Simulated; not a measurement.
# Sb (Antimony): lattice vibrations and screening, part 2 of 3

The task, for Sb (Antimony): relax the cell, relax to small forces and stress and compute the phonons at Γ and, if it has a gap, its response to an electric field.

DFT r2SCAN+D3(BJ), scalar-relativistic, plane waves, PAW.

**4. A stricter relaxation, with the smearing for a metal**

Response functions are second derivatives at a minimum, so forces and stress are first brought close to zero on the mesh and occupations that the response runs use.

File input.yaml:

```yaml
crystal:
  lattice:
    - [2.160832103, 1.2475569963, 3.7721922521]
    - [-2.160832103, 1.2475569963, 3.7721922521]
    - [0.0, -2.4951139926, 3.7721922521]
  atoms:
    - { symbol: Sb, position: [0.2332333018, 0.2332333018, 0.2332333018] }
    - { symbol: Sb, position: [0.7667666982, 0.7667666982, 0.7667666982] }
basis:
  ecutwfc: 500
kpoints:
  mp_grid: { grid: [12, 12, 12] }
hamiltonian:
  xc: r2scan
  dispersion: d3bj
scf:
  occupations: { method: fermi_dirac, width: 0.15 }
output:
  forces: true
  stress: true
  eigenvalues: true
relax:
  adjacent_minimum: "off"
  f_tol: 0.001
  max_steps: 60
  cell: { stress_tol: 0.01 }
```

Launch:

```sh
$ dft run input.yaml --threads 2 --pin off --max-ram 5120MiB --backend cpu --events-out ev --progress --plain --runs-dir out
```

Log:

```text
Warning: the engine holds no damping parameters fitted to this dispersion correction and functional, so the run takes those fitted to r2scan beside the three-body term, which d3bj leaves out (hamiltonian.dispersion, under Limitations)
Warning: RAYON_NUM_THREADS=2 ignored (pool sized by the plan → 2); use --threads N
Engine: dft, x86_64-unknown-linux-gnu
Pseudopotentials: kind: paw
Pseudopotential: Sb, paw, valence charge 15, recommended cutoff 500 eV (meta_gga), Sb.paw
Functional definition: r2SCAN
  parameter k0 = 0.174
  parameter k1 = 0.065
  parameter a1 = 4.9479
  exchange = r2scan_x(k0 = k0, k1 = k1, a1 = a1)
  correlation = r2scan_c
Crystal: 2 atoms, lattice volume = 61.014 Å³
Basis set: ecut = 500 eV, 1555 PW (Γ), exchange–correlation on 144×144×144 points (64 copies of the dense FFT grid, shifted against one another)
Bands: 19, of which v1, the nominal top of the filled ones, is band 15 counted from 1 (14 counted from 0)
Symmetry: 12 space group operations
Space group: R-3m (ITA 166), of the structure as read, at distance tolerance 3.9e-5 Å
k-points: 189 of 1728
Non-local potential: Sb, projectors of the file, l = 0: 2, l = 1: 2, l = 2: 2, l = 3: 2
PAW form: soft (Blöchl's): semilocal exchange-correlation on the pseudo side does not see the compensation charge
PAW frozen core: Sb, regenerated for the run's functional (the file was generated under x = pbe(κ = 0.804, μ = 0.2195149727645171), c = pbe(β = 0.06672455060314922))
PAW one-centre angular grid: Sb, 590 points (default); XC on 160 Gauss nodes
Initial density: superposition of atomic densities (neutral atoms: chi_scale 0, normalization atom), corrected by the library's trained network
Initial wavefunctions: pseudopotential atomic-orbital guess
Functional: x = r2scan, c = r2scan; τ floored in thin density (d = 2e-4 eV/Å³)
SCF iter   1: F=—  HF=-12998.678674 eV  |F-HF|=—  |Δ(HF+E_count)|=         —  Δρ=5.16e-3  dr2=9.22e-3  dr2_τ=1.53e-3  ethr=1.77e-3  ⟨swp⟩=5.9  Hψ=18167  notcnv=0
preconditioner: auto → Kerker (q_TF=auto, 2.424 Å⁻¹)  [metal: Δε(μ)=0.057 eV  Ē_g=9.121 eV  σ=0.150 eV  W_gap=0.09  n_scr=14 (ndim 8)  ℏωp=15.0 eV  f_vac=0.002  D(μ)=0.31/eV (n_scr^D=0)]
SCF iter   2: F=—  HF=-12998.690551 eV  |F-HF|=—  |Δ(HF+E_count)|=   1.19e-2  Δρ=2.97e-3  dr2=3.49e-3  dr2_τ=4.64e-5  ethr=3.07e-5  ⟨swp⟩=2.1  Hψ=6282  notcnv=0
SCF iter   3: F=—  HF=-12998.691303 eV  |F-HF|=—  |Δ(HF+E_count)|=   7.52e-4  Δρ=5.75e-4  dr2=1.98e-4  dr2_τ=6.59e-6  ethr=1.16e-5  ⟨swp⟩=3.0  Hψ=6494  notcnv=0
SCF iter   4: F=—  HF=-12998.691306 eV  |F-HF|=—  |Δ(HF+E_count)|=   3.06e-6  Δρ=1.78e-4  dr2=2.44e-5  dr2_τ=3.44e-7  ethr=6.62e-7  ⟨swp⟩=3.0  Hψ=6691  notcnv=0
SCF iter   5: F=—  HF=-12998.691310 eV  |F-HF|=—  |Δ(HF+E_count)|=   4.11e-6  Δρ=5.83e-5  dr2=3.05e-6  dr2_τ=5.39e-8  ethr=8.13e-8  ⟨swp⟩=2.0  Hψ=4245  notcnv=0
SCF iter   6: F=—  HF=-12998.691311 eV  |F-HF|=—  |Δ(HF+E_count)|=   9.17e-7  Δρ=1.63e-5  dr2=1.49e-7  dr2_τ=6.41e-9  ethr=1.02e-8  ⟨swp⟩=2.5  Hψ=5647  notcnv=0
SCF iter   7: F=-12998.691311 eV  HF=-12998.691311 eV  |F-HF|=8.06e-10  |Δ(HF+E_count)|=   1.01e-7  Δρ=5.29e-6  dr2=1.69e-8  dr2_τ=6.23e-10  ethr=3.33e-10  ⟨swp⟩=6.2  Hψ=16054  notcnv=0
SCF 1 converged in 7 iterations: F = -12998.691311 eV  dr2 = 1.69e-8
relax step   1: F+E_penalty+E_count = -12998.69131130 eV  Δ(F+E_penalty+E_count) = +0.000e0 eV  max|allowed force component| = 3.512e-2 eV/Å  Δτ_max = 0.0000 Å  P = -0.015 GPa  Ω = 61.014 Å³  (7 SCF iters, dr2 threshold 1.00e-7 eV, accepted)
Crystal: 2 atoms, lattice volume = 60.893 Å³
Initial density: handed on by an earlier stage of this run
Initial wavefunctions: those handed on with the density
iter 1 solved again at ethr=1.23e-7 eV; its pass at ethr=3.10e-3 eV (dr2=3.69e-5 eV) is discarded
SCF iter   1: F=—  HF=-12998.689955 eV  |F-HF|=—  |Δ(HF+E_count)|=         —  Δρ=3.45e-4  dr2=4.63e-5  dr2_τ=1.52e-3  ethr=1.23e-7  ⟨swp⟩=3.0  Hψ=21880  notcnv=0
preconditioner: auto → Kerker (q_TF=auto, 2.425 Å⁻¹)  [metal: Δε(μ)=0.074 eV  Ē_g=9.111 eV  σ=0.150 eV  W_gap=0.12  n_scr=14 (ndim 8)  ℏωp=15.0 eV  f_vac=0.004  D(μ)=0.32/eV (n_scr^D=0)]
SCF iter   2: F=—  HF=-12998.691396 eV  |F-HF|=—  |Δ(HF+E_count)|=   1.44e-3  Δρ=2.80e-4  dr2=4.23e-5  dr2_τ=7.19e-7  ethr=1.23e-7  ⟨swp⟩=3.0  Hψ=7510  notcnv=0
SCF iter   3: F=—  HF=-12998.691398 eV  |F-HF|=—  |Δ(HF+E_count)|=   1.10e-6  Δρ=1.35e-4  dr2=1.16e-5  dr2_τ=1.08e-7  ethr=1.23e-7  ⟨swp⟩=1.4  Hψ=3843  notcnv=0
SCF iter   4: F=—  HF=-12998.691398 eV  |F-HF|=—  |Δ(HF+E_count)|=   5.16e-7  Δρ=1.97e-5  dr2=2.27e-7  dr2_τ=4.87e-9  ethr=3.86e-8  ⟨swp⟩=3.0  Hψ=6540  notcnv=0
SCF iter   5: F=-12998.691398 eV  HF=-12998.691398 eV  |F-HF|=1.13e-8  |Δ(HF+E_count)|=   1.36e-7  Δρ=7.64e-6  dr2=5.18e-8  dr2_τ=7.93e-10  ethr=2.57e-10  ⟨swp⟩=6.4  Hψ=16063  notcnv=0
SCF 2 converged in 5 iterations: F = -12998.691398 eV  dr2 = 5.18e-8
relax step   2: F+E_penalty+E_count = -12998.69139824 eV  Δ(F+E_penalty+E_count) = -8.694e-5 eV  max|allowed force component| = 2.734e-2 eV/Å  Δτ_max = 0.0070 Å  P = -0.079 GPa  Ω = 60.893 Å³  energy of the carried Pulay correction = +6.047e-6 eV  (5 SCF iters, dr2 threshold 7.71e-8 eV, accepted)
Crystal: 2 atoms, lattice volume = 60.875 Å³
iter 1 solved again at ethr=2.23e-8 eV; its pass at ethr=3.10e-3 eV (dr2=6.70e-6 eV) is discarded
SCF iter   1: F=—  HF=-12998.691302 eV  |F-HF|=—  |Δ(HF+E_count)|=         —  Δρ=1.32e-4  dr2=7.22e-6  dr2_τ=2.06e-4  ethr=2.23e-8  ⟨swp⟩=3.0  Hψ=21199  notcnv=0
preconditioner: auto → Kerker (q_TF=auto, 2.425 Å⁻¹)  [metal: Δε(μ)=0.058 eV  Ē_g=9.113 eV  σ=0.150 eV  W_gap=0.10  n_scr=14 (ndim 8)  ℏωp=15.1 eV  f_vac=0.004  D(μ)=0.31/eV (n_scr^D=0)]
SCF iter   2: F=—  HF=-12998.691499 eV  |F-HF|=—  |Δ(HF+E_count)|=   1.98e-4  Δρ=1.08e-4  dr2=6.87e-6  dr2_τ=1.10e-7  ethr=2.23e-8  ⟨swp⟩=3.0  Hψ=7446  notcnv=0
SCF iter   3: F=—  HF=-12998.691500 eV  |F-HF|=—  |Δ(HF+E_count)|=   9.34e-8  Δρ=5.37e-5  dr2=2.01e-6  dr2_τ=1.63e-8  ethr=2.23e-8  ⟨swp⟩=1.1  Hψ=3624  notcnv=0
SCF iter   4: F=-12998.691500 eV  HF=-12998.691500 eV  |F-HF|=2.63e-8  |Δ(HF+E_count)|=   1.05e-8  Δρ=8.72e-6  dr2=3.99e-8  dr2_τ=8.84e-10  ethr=2.10e-10  ⟨swp⟩=4.6  Hψ=20305  notcnv=0
SCF 3 converged in 4 iterations: F = -12998.691500 eV  dr2 = 3.99e-8
relax step   3: F+E_penalty+E_count = -12998.69149960 eV  Δ(F+E_penalty+E_count) = -1.014e-4 eV  max|allowed force component| = 1.247e-3 eV/Å  Δτ_max = 0.0026 Å  P = +0.000 GPa  Ω = 60.875 Å³  energy of the carried Pulay correction = +6.952e-6 eV  (4 SCF iters, dr2 threshold 6.30e-8 eV, accepted)
Crystal: 2 atoms, lattice volume = 60.872 Å³
iter 1 solved again at ethr=3.86e-10 eV; its pass at ethr=3.10e-3 eV (dr2=1.16e-7 eV) is discarded
SCF iter   1: F=—  HF=-12998.691501 eV  |F-HF|=—  |Δ(HF+E_count)|=         —  Δρ=1.81e-5  dr2=1.42e-7  dr2_τ=1.31e-6  ethr=3.86e-10  ⟨swp⟩=3.0  Hψ=22056  notcnv=0
preconditioner: auto → Kerker (q_TF=auto, 2.425 Å⁻¹)  [metal: Δε(μ)=0.057 eV  Ē_g=9.114 eV  σ=0.150 eV  W_gap=0.10  n_scr=14 (ndim 8)  ℏωp=15.1 eV  f_vac=0.004  D(μ)=0.31/eV (n_scr^D=0)]
SCF iter   2: F=—  HF=-12998.691503 eV  |F-HF|=—  |Δ(HF+E_count)|=   1.94e-6  Δρ=1.36e-5  dr2=7.67e-8  dr2_τ=1.57e-9  ethr=3.86e-10  ⟨swp⟩=3.2  Hψ=7501  notcnv=0
SCF iter   3: F=—  HF=-12998.691503 eV  |F-HF|=—  |Δ(HF+E_count)|=   5.62e-8  Δρ=3.60e-6  dr2=1.14e-8  dr2_τ=3.89e-10  ethr=2.56e-10  ⟨swp⟩=2.0  Hψ=4538  notcnv=0
SCF iter   4: F=—  HF=-12998.691503 eV  |F-HF|=—  |Δ(HF+E_count)|=   9.40e-9  Δρ=1.90e-6  dr2=2.52e-9  dr2_τ=2.83e-11  ethr=3.80e-11  ⟨swp⟩=2.0  Hψ=4542  notcnv=0
SCF iter   5: F=-12998.691503 eV  HF=-12998.691503 eV  |F-HF|=5.09e-11  |Δ(HF+E_count)|=   1.18e-9  Δρ=7.96e-7  dr2=4.12e-10  dr2_τ=1.40e-11  ethr=3.90e-12  ⟨swp⟩=5.1  Hψ=12160  notcnv=0
SCF 4 converged in 5 iterations: F = -12998.691503 eV  dr2 = 4.12e-10
relax step   4: F+E_penalty+E_count = -12998.69150316 eV  Δ(F+E_penalty+E_count) = -3.556e-6 eV  max|allowed force component| = 1.372e-3 eV/Å  Δτ_max = 0.0001 Å  P = -0.004 GPa  Ω = 60.872 Å³  energy of the carried Pulay correction = +7.107e-6 eV  (5 SCF iters, dr2 threshold 1.17e-9 eV, accepted)
Crystal: 2 atoms, lattice volume = 60.846 Å³
Basis set: ecut = 500 eV, 1543 PW (Γ), exchange–correlation on 144×144×144 points (64 copies of the dense FFT grid, shifted against one another)
iter 1 solved again at ethr=1.07e-9 eV; its pass at ethr=3.10e-3 eV (dr2=3.22e-7 eV) is discarded
SCF iter   1: F=—  HF=-12998.691494 eV  |F-HF|=—  |Δ(HF+E_count)|=         —  Δρ=2.88e-5  dr2=2.79e-7  dr2_τ=1.11e-5  ethr=1.07e-9  ⟨swp⟩=3.0  Hψ=22193  notcnv=0
preconditioner: auto → Kerker (q_TF=auto, 2.425 Å⁻¹)  [metal: Δε(μ)=0.054 eV  Ē_g=9.116 eV  σ=0.150 eV  W_gap=0.09  n_scr=14 (ndim 8)  ℏωp=15.1 eV  f_vac=0.004  D(μ)=0.31/eV (n_scr^D=0)]
SCF iter   2: F=—  HF=-12998.691507 eV  |F-HF|=—  |Δ(HF+E_count)|=   1.28e-5  Δρ=2.56e-5  dr2=2.39e-7  dr2_τ=5.07e-9  ethr=9.30e-10  ⟨swp⟩=3.0  Hψ=7464  notcnv=0
SCF iter   3: F=—  HF=-12998.691507 eV  |F-HF|=—  |Δ(HF+E_count)|=   6.54e-8  Δρ=1.24e-5  dr2=6.36e-8  dr2_τ=9.80e-10  ethr=7.97e-10  ⟨swp⟩=1.0  Hψ=3599  notcnv=0
SCF iter   4: F=—  HF=-12998.691507 eV  |F-HF|=—  |Δ(HF+E_count)|=   2.82e-8  Δρ=4.90e-6  dr2=1.10e-8  dr2_τ=1.80e-10  ethr=2.12e-10  ⟨swp⟩=2.5  Hψ=4690  notcnv=0
SCF iter   5: F=—  HF=-12998.691507 eV  |F-HF|=—  |Δ(HF+E_count)|=   5.91e-9  Δρ=1.37e-6  dr2=1.63e-9  dr2_τ=5.13e-11  ethr=3.67e-11  ⟨swp⟩=3.0  Hψ=6641  notcnv=0
SCF iter   6: F=—  HF=-12998.691507 eV  |F-HF|=—  |Δ(HF+E_count)|=  3.49e-10  Δρ=1.25e-6  dr2=8.51e-10  dr2_τ=2.42e-11  ethr=1.93e-12  ⟨swp⟩=5.1  Hψ=12051  notcnv=0
SCF iter   7: F=-12998.691507 eV  HF=-12998.691507 eV  |F-HF|=3.09e-11  |Δ(HF+E_count)|=  1.35e-10  Δρ=7.41e-7  dr2=2.83e-10  dr2_τ=8.38e-12  ethr=1.93e-12  ⟨swp⟩=4.1  Hψ=11009  notcnv=0
SCF 5 converged in 7 iterations: F = -12998.691507 eV  dr2 = 2.83e-10
relax step   5: F+E_penalty+E_count = -12998.69150708 eV  Δ(F+E_penalty+E_count) = -3.917e-6 eV  max|allowed force component| = 1.479e-4 eV/Å  Δτ_max = 0.0005 Å  P = -0.000 GPa  Ω = 60.846 Å³  energy of the carried Pulay correction = +8.391e-6 eV  (7 SCF iters, dr2 threshold 5.79e-10 eV, accepted)
Initial wavefunctions: pseudopotential atomic-orbital guess (no wavefunctions were taken with the density)
iter 1 solved again at ethr=1.81e-7 eV; its pass at ethr=3.10e-3 eV (dr2=5.44e-5 eV) is discarded
SCF iter   1: F=—  HF=-12998.691499 eV  |F-HF|=—  |Δ(HF+E_count)|=         —  Δρ=1.33e-6  dr2=5.41e-10  dr2_τ=7.44e-10  ethr=1.81e-7  ⟨swp⟩=2.9  Hψ=27138  notcnv=0
eigensolver tolerance schedule: the retry pair's looser diagonalisation over-reported the residual by 100493.31 of it (diagonalisation noise at an unbounded share of the residual, at the tolerance the schedule requests for it); recorded, not acted on — ethr = c·dr2/N_el stays at c = 1.0e-1
preconditioner: auto → Kerker (q_TF=auto, 2.425 Å⁻¹)  [metal: Δε(μ)=0.054 eV  Ē_g=9.115 eV  σ=0.150 eV  W_gap=0.09  n_scr=14 (ndim 8)  ℏωp=15.1 eV  f_vac=0.004  D(μ)=0.31/eV (n_scr^D=0)]
SCF iter   2: F=—  HF=-12998.691499 eV  |F-HF|=—  |Δ(HF+E_count)|=   4.92e-8  Δρ=8.47e-7  dr2=2.09e-10  dr2_τ=3.33e-11  ethr=1.80e-12  ⟨swp⟩=3.8  Hψ=10062  notcnv=0
SCF iter   3: F=—  HF=-12998.691499 eV  |F-HF|=—  |Δ(HF+E_count)|=  1.04e-10  Δρ=5.07e-7  dr2=8.16e-11  dr2_τ=4.01e-12  ethr=6.97e-13 (applied; sched 1.00e-12)  ⟨swp⟩=2.0  Hψ=6432  notcnv=0
SCF iter   4: F=—  HF=-12998.691499 eV  |F-HF|=—  |Δ(HF+E_count)|=  9.64e-11  Δρ=1.31e-7  dr2=6.21e-12  dr2_τ=5.89e-13  ethr=2.72e-13 (applied; sched 1.00e-12)  ⟨swp⟩=2.0  Hψ=6460  notcnv=0
SCF iter   5: F=—  HF=-12998.691499 eV  |F-HF|=—  |Δ(HF+E_count)|=  1.82e-12  Δρ=4.83e-8  dr2=9.98e-13  dr2_τ=2.32e-14  ethr=2.07e-14 (applied; sched 1.00e-12)  ⟨swp⟩=2.2  Hψ=6033  notcnv=0
SCF iter   6: F=-12998.691499 eV  HF=-12998.691499 eV  |F-HF|=5.46e-12  |Δ(HF+E_count)|=  1.82e-12  Δρ=7.53e-9  dr2=5.99e-14  dr2_τ=2.09e-15  ethr=1.00e-12  ⟨swp⟩=5.8  Hψ=16459  notcnv=0
SCF 6 converged in 6 iterations: F = -12998.691499 eV  dr2 = 5.99e-14
relax step   6: F+E_penalty+E_count = -12998.69149861 eV  Δ(F+E_penalty+E_count) = +8.469e-6 eV  max|allowed force component| = 1.524e-4 eV/Å  Δτ_max = 0.0000 Å  P = -0.000 GPa  Ω = 60.846 Å³  stress off target by 1.42e-3 GPa  SCF on the basis re-selected at this cell (its energy is not comparable with the rows above)  (6 SCF iters)
basis re-selected at this cell: Δ(F+E_penalty+E_count) = +8.469e-6 eV, ΔP = -0.000 GPa vs the last step (what re-selecting the basis moved, of the pressure what is left beyond the Pulay correction that the steps carried, after the strain that the cell walked since its last selection, with what the two solves' SCF thresholds leave and, on support functions, any second-order correction that the steps lacked; it is no measure of the basis error at this ecutwfc). This SCF's stress stands 1.42e-3 GPa from its target on what of the cell is left free (relax.cell.stress_tol is 1.00e-2 GPa) and its largest allowed force component is 1.52e-4 eV/Å (relax.f_tol is 1.00e-3 eV/Å): within both
SCF converged after 6 iterations
Free energy (F): -12998.691499 eV
Harris-Foulkes:  -12998.691499 eV  (|F-HF|=5.46e-12)
Internal energy: -12998.663904 eV  (E = F + TS)
E sigma→0 (E₀):  -12998.677701 eV
Entropy (-TS):   -0.027594 eV (-13.797 meV/atom)
Fermi energy:    9.914062 eV
--- Per-component energies (eV) ---
  E_band       = -362.886675
  E_kinetic    = 412.260247
  E_local      = -3205.658040  (includes V_loc(G=0)·N_el)
  E_nonlocal   = 725.962415
  E_hartree    = 1454.595625
  E_xc         = -254.415557
  E_vxc        = -205.160447  (∫ρ·V_xc dr)
  E_paw        = -9203.751224  (= ΣΔE_a)
  E_vpaw       = -1013.319441  (= ΣTr[D̂ρ^β])
  E_aug_tail   = -0.000001  (compensation charges beyond the density's cutoff)
  E_vtau       = 13.837348  (kinetic-family band-sum trace: ∫τ·v_τ [+ j·A + Jᵃ·Aᵃ] dr)
  E_ewald      = -2928.231160
  E_disp       = -0.438283  (pairwise vdW)
  E_core_change = 1.012074  (= ΣΔE_core)
  E_smearing   = -0.027594  (= −TS)
  E_closure    = 0.000000  (closes the sum)
  Σ components = -12998.691499   (vs F -12998.691499, Δ=0.00e0)
--- Forces (eV/Å), atoms counted from 1 ---
  atom   1  Sb     0.00000000    -0.00000000    -0.00015238
  atom   2  Sb    -0.00000000     0.00000000     0.00015238
  max |Σ_I F_I| component: 1.85e-17 eV/Å
--- Stress (GPa, compression-positive) ---
        0.000291       0.000000      -0.000000
        0.000000       0.000291      -0.000000
       -0.000000      -0.000000      -0.001418
  P = ⅓ Tr σ = -0.0003 GPa (-0.003 kbar)
--- Band table (eV; the first three rows and the last of 189) ---
  k-point 0: bands = ["-20.3936", "-20.3936", "-20.2990", "-20.2990", "-20.2723", "-20.1777", "-20.1777", "-20.1705", "-20.0936", "-20.0936", "-3.3421", "5.0929", "7.6591", "7.9447", "7.9447", "12.1199", "12.7251", "12.7251", "15.4069"]
  k-point 1: bands = ["-20.3906", "-20.3894", "-20.2976", "-20.2966", "-20.2705", "-20.1796", "-20.1789", "-20.1725", "-20.0979", "-20.0968", "-3.2615", "4.6911", "7.6973", "7.9269", "8.1161", "12.0892", "12.5236", "12.5280", "15.0522"]
  k-point 2: bands = ["-20.3819", "-20.3769", "-20.2935", "-20.2894", "-20.2651", "-20.1853", "-20.1835", "-20.1775", "-20.1100", "-20.1061", "-3.0209", "3.7798", "7.7139", "7.8849", "8.4871", "11.8227", "12.0232", "12.0394", "14.8579"]
  k-point 188: bands = ["-20.3401", "-20.3401", "-20.2793", "-20.2793", "-20.2505", "-20.1920", "-20.1920", "-20.1902", "-20.1524", "-20.1524", "-1.7257", "0.5650", "8.4828", "8.4828", "9.6441", "10.0212", "10.0212", "11.1780", "17.4847"]
--- Relaxed structure (5 steps of the walk, 5 accepted, 1 SCFs on fresh bases) ---
  F+E_penalty+E_count = -12998.69149861 eV   max|allowed force component| = 1.524e-4 eV/Å   (the final SCF, on the basis selected at the relaxed cell)
  cell:  # Å, volume = 60.8462 Å³
    - [2.1586920635072566, 1.2463214439634234, 3.769305867704453]
    - [-2.1586920635072566, 1.2463214439634234, 3.769305867704453]
    - [-1.3795451802133929e-33, -2.4926428879268467, 3.769305867704453]
  atoms:
    - { symbol: Sb, position: [0.23368150433587714, 0.23368150433587714, 0.23368150433587714] }
    - { symbol: Sb, position: [0.766318495664123, 0.766318495664123, 0.766318495664123] }
```

Wall time 2.6 min (2 threads of Intel Xeon at 2.50GHz (Skylake/Cascade Lake), shared host); peak memory 0.77 GiB.

The steps of the relaxation:

| step | E - E(step 1) (eV/cell) | largest force component (eV/Å) | pressure (GPa) | volume (Å³) |
| --- | --- | --- | --- | --- |
| 1 | 0.0000 | 0.0351 | -0.02 | 61.01 |
| 2 | -0.0001 | 0.0273 | -0.08 | 60.89 |
| 3 | -0.0002 | 0.0012 | 0.00 | 60.87 |
| 4 | -0.0002 | 0.0014 | 0.00 | 60.87 |
| 5 | -0.0002 | 0.0001 | 0.00 | 60.85 |
| 6 | -0.0002 | 0.0002 | 0.00 | 60.85 |

Step 1 is the start. Step 6 repeats the geometry before it on a plane-wave basis chosen anew for that cell, so its energy need not be comparable with the rows above.

Lengths and angles in the start's conventional setting:

|  | before | after | change |
| --- | --- | --- | --- |
| a (Å) | 4.322 | 4.317 | -0.1 % |
| b (Å) | 4.322 | 4.317 | -0.1 % |
| c (Å) | 11.317 | 11.308 | -0.1 % |
| volume (Å³/atom) | 30.51 | 30.42 | -0.3 % |
| shortest distance (Å) | 2.915 | 2.917 | +0.1 % |
| space group (0.01 Å) | R-3m | R-3m | same |

Forces and stress were held to the start's 12 operations: a distortion of lower symmetry was not tested.

[end of part 2 of 3]
